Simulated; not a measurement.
**ZrTiN2 (P4/mmm): projected density of states, by script**

Wanted for ZrTiN2 (P4/mmm): a projected density of states.

Program: an electronic-structure code, driven from Python. Level of theory: DFT LDA, plane waves, PAW. These are calculated values, not measurements.

**1. The structure**

It takes space group P4/mmm (No. 123, tetragonal). The conventional cell has a = 3.159 Å, b = 3.159 Å, c = 4.460 Å, α = 90.00°, β = 90.00°, γ = 90.00°. Zr (site symmetry 4/mmm) is surrounded by 6 N at 2.23 Å. Around Ti (site symmetry 4/mmm) lie 6 N at 2.23 Å. Around N (site symmetry 4/mmm) lie 2 Zr at 2.23 Å and 4 Ti at 2.23 Å. N (site symmetry 4/mmm) has 2 Ti at 2.23 Å and 4 Zr at 2.23 Å as nearest neighbours.

No structure file is read: the coordinates are typed or built in the script.

**2. The code**

pdos_zrtin2.py reads:

```python
"""Projected density of states of ZrTiN2."""

import dft as az
import numpy as np


def main() -> None:
    xtal = (
        az.Lattice.of((3.15874, 0.0, 0.0), (0.0, 3.15874, 0.0), (0.0, 0.0, 4.45966))
        .atom("Zr", (0.0, 0.0, 0.0))
        .atom("Ti", (0.5, 0.5, 0.5))
        .atom("N", (0.0, 0.0, 0.5))
        .atom("N", (0.5, 0.5, 0.0))
    )

    model = (
        xtal.calculation()
        .functional("lda")
        .basis(19 * az.Ha)
        .kpoints(7, 7, 5)
        .occupations("Methfessel-Paxton")
        .scf(extra_bands=14)
        .density_of_states(projected=True, energy_step=0.05)
    )
    outcome = model.run(threads=1)
    data = outcome.report

    dos = outcome.density_of_states()
    energy = np.asarray(dos.energies_ev) - dos.fermi_ev
    curves = {}
    for site in outcome.projected_density_of_states().sites:
        for shell in site.shells:
            weight = sum(np.sum(curve.g_bin_mean_per_ev, axis=0) for curve in shell.curves)
            name = f"{site.species} {shell.label}"
            curves[name] = curves.get(name, 0) + weight

    print("E-EF   " + " ".join(f"{name:>8s}" for name in curves))
    for e in np.arange(-10, 6 + 0.1, 0.5):
        print(f"{e:5.1f}  " + " ".join(f"{np.interp(e, energy, g):8.3f}" for g in curves.values()))


if __name__ == "__main__":
    main()
```

**3. What the engine is handed**

The package turns the script's settings into the engine's input:

```yaml
crystal:
  lattice:
    - [3.15874, 0.0, 0.0]
    - [0.0, 3.15874, 0.0]
    - [0.0, 0.0, 4.45966]
  atoms:
    - { symbol: Zr, position: [0.0, 0.0, 0.0] }
    - { symbol: Ti, position: [0.5, 0.5, 0.5] }
    - { symbol: "N", position: [0.0, 0.0, 0.5] }
    - { symbol: "N", position: [0.5, 0.5, 0.0] }
basis:
  ecutwfc: 517.016338673772
kpoints:
  mp_grid:
    grid: [7, 7, 5]
hamiltonian:
  xc: lda
scf:
  n_extra_bands: 14
  occupations:
    method: methfessel_paxton
output:
  dos:
    de: 0.05
    projected: true
```

**4. Launch**

Run with:

```bash
python pdos_zrtin2.py
```

What it wrote:

```text
E-EF      Zr 4S    Zr 5S    Zr 4P    Zr 4D    Ti 3S    Ti 4S    Ti 3P    Ti 3D     N 2S     N 2P
-10.0     0.000    0.000    0.000    0.000    0.000    0.000    0.000    0.000    0.000    0.000
 -9.5     0.000    0.000    0.000    0.000    0.000    0.000    0.000    0.000    0.000    0.000
 -9.0     0.000    0.000    0.000    0.000    0.000    0.000    0.000    0.000    0.000    0.000
 -8.5     0.000    0.000    0.000    0.000    0.000    0.000    0.000    0.000    0.000    0.000
 -8.0     0.000    0.000    0.000    0.000    0.000    0.000    0.000    0.000    0.000    0.000
 -7.5     0.000    0.001    0.000    0.075    0.011    0.034    0.001    0.020    0.003    0.146
 -7.0     0.010    0.032    0.004    0.191    0.018    0.065    0.004    0.086    0.011    0.489
 -6.5     0.021    0.094    0.017    0.379    0.022    0.105    0.010    0.180    0.026    1.169
 -6.0     0.020    0.126    0.033    0.426    0.014    0.108    0.018    0.223    0.032    1.700
 -5.5     0.007    0.050    0.033    0.674    0.005    0.036    0.022    0.166    0.024    1.971
 -5.0     0.005    0.014    0.054    0.930    0.004    0.013    0.034    0.912    0.041    3.725
 -4.5     0.004    0.008    0.078    0.589    0.004    0.010    0.013    0.862    0.038    3.123
 -4.0     0.002    0.004    0.050    0.357    0.002    0.004    0.007    0.479    0.020    2.051
[...]
 -2.5     0.000    0.000    0.001    0.015    0.000    0.000    0.000    0.017    0.000    0.047
 -2.0     0.000    0.000    0.001    0.083    0.000    0.000    0.000    0.089    0.001    0.096
 -1.5     0.000    0.001    0.001    0.192    0.000    0.001    0.000    0.249    0.003    0.152
 -1.0     0.000    0.001    0.001    0.271    0.000    0.002    0.000    0.460    0.005    0.188
 -0.5     0.000    0.002    0.001    0.356    0.000    0.004    0.000    0.763    0.008    0.230
  0.0     0.000    0.004    0.001    0.405    0.000    0.007    0.000    1.272    0.013    0.312
  0.5     0.000    0.010    0.001    0.417    0.000    0.009    0.000    1.818    0.020    0.354
  1.0     0.000    0.012    0.001    0.309    0.000    0.006    0.000    2.122    0.017    0.291
  1.5     0.001    0.011    0.000    0.403    0.001    0.014    0.001    2.395    0.048    0.217
  2.0     0.001    0.007    0.001    0.694    0.001    0.043    0.002    1.864    0.133    0.308
  2.5     0.001    0.004    0.001    1.113    0.002    0.040    0.001    1.119    0.095    0.381
  3.0     0.002    0.006    0.001    3.213    0.004    0.067    0.001    1.933    0.080    0.938
  3.5     0.001    0.005    0.000    1.232    0.001    0.033    0.001    0.859    0.049    0.597
  4.0     0.001    0.013    0.001    1.040    0.001    0.013    0.001    0.710    0.061    0.565
  4.5     0.002    0.029    0.001    0.562    0.001    0.023    0.001    0.144    0.097    0.168
  5.0     0.003    0.088    0.003    0.836    0.003    0.042    0.002    0.037    0.292    0.128
  5.5     0.003    0.118    0.005    0.749    0.003    0.074    0.002    0.031    0.284    0.202
  6.0     0.002    0.152    0.006    0.751    0.003    0.104    0.002    0.030    0.278    0.282
```

Run time: 3.6 s. Hardware: 1 thread of Arm Neoverse V1, shared host; peak memory 0.41 GiB.

Lines on the test bed's own set-up are left out of the output.

**5. Size and end state of the run**

The report of the run holds:

```tsv
item	value
SCF cycles in all	7
k-points solved	30
plane waves	1197
bands	31
valence electrons	34
free energy (eV)	-7283.05571
Fermi level (eV)	16.503
lowest empty less highest filled level on the mesh, by band count (eV)	-3.201
```

**6. Density of states**

From dos.tsv among the run's results, states per cell in windows of 2 eV from the Fermi level (on a coarse mesh the curve is spiky, and it ends where the bands solved end):

```tsv
from	to	states
-10	-8	0.00
-8	-6	2.30
-6	-4	7.99
-4	-2	1.80
-2	0	1.96
0	2	5.92
2	4	7.17
4	6	3.35
6	8	2.50
```

**7. What came out**

| quantity | value |
| --- | --- |
| free energy | -7283.0557 eV (-1820.7639 eV/atom) |
| gap on the mesh | none |

The mesh shows no gap. Reading the output:
- The run is spin-unpolarised.
- For a metal this k-point mesh is coarse: on a finer one energies can move by several to tens of meV an atom and pressures by half a GPa or more, differences at one mesh by less.
- The structure comes from a database of computed cells and needn't be a stable or known phase.
- Curves are summed over the cell's atoms. Only shells that the potentials hold have channels, so projections don't add up to the total, least of all where a shell is missing (p of most metals); heights and places of peaks move with the mesh.
- The density of states is complete only as far up as bands were computed.
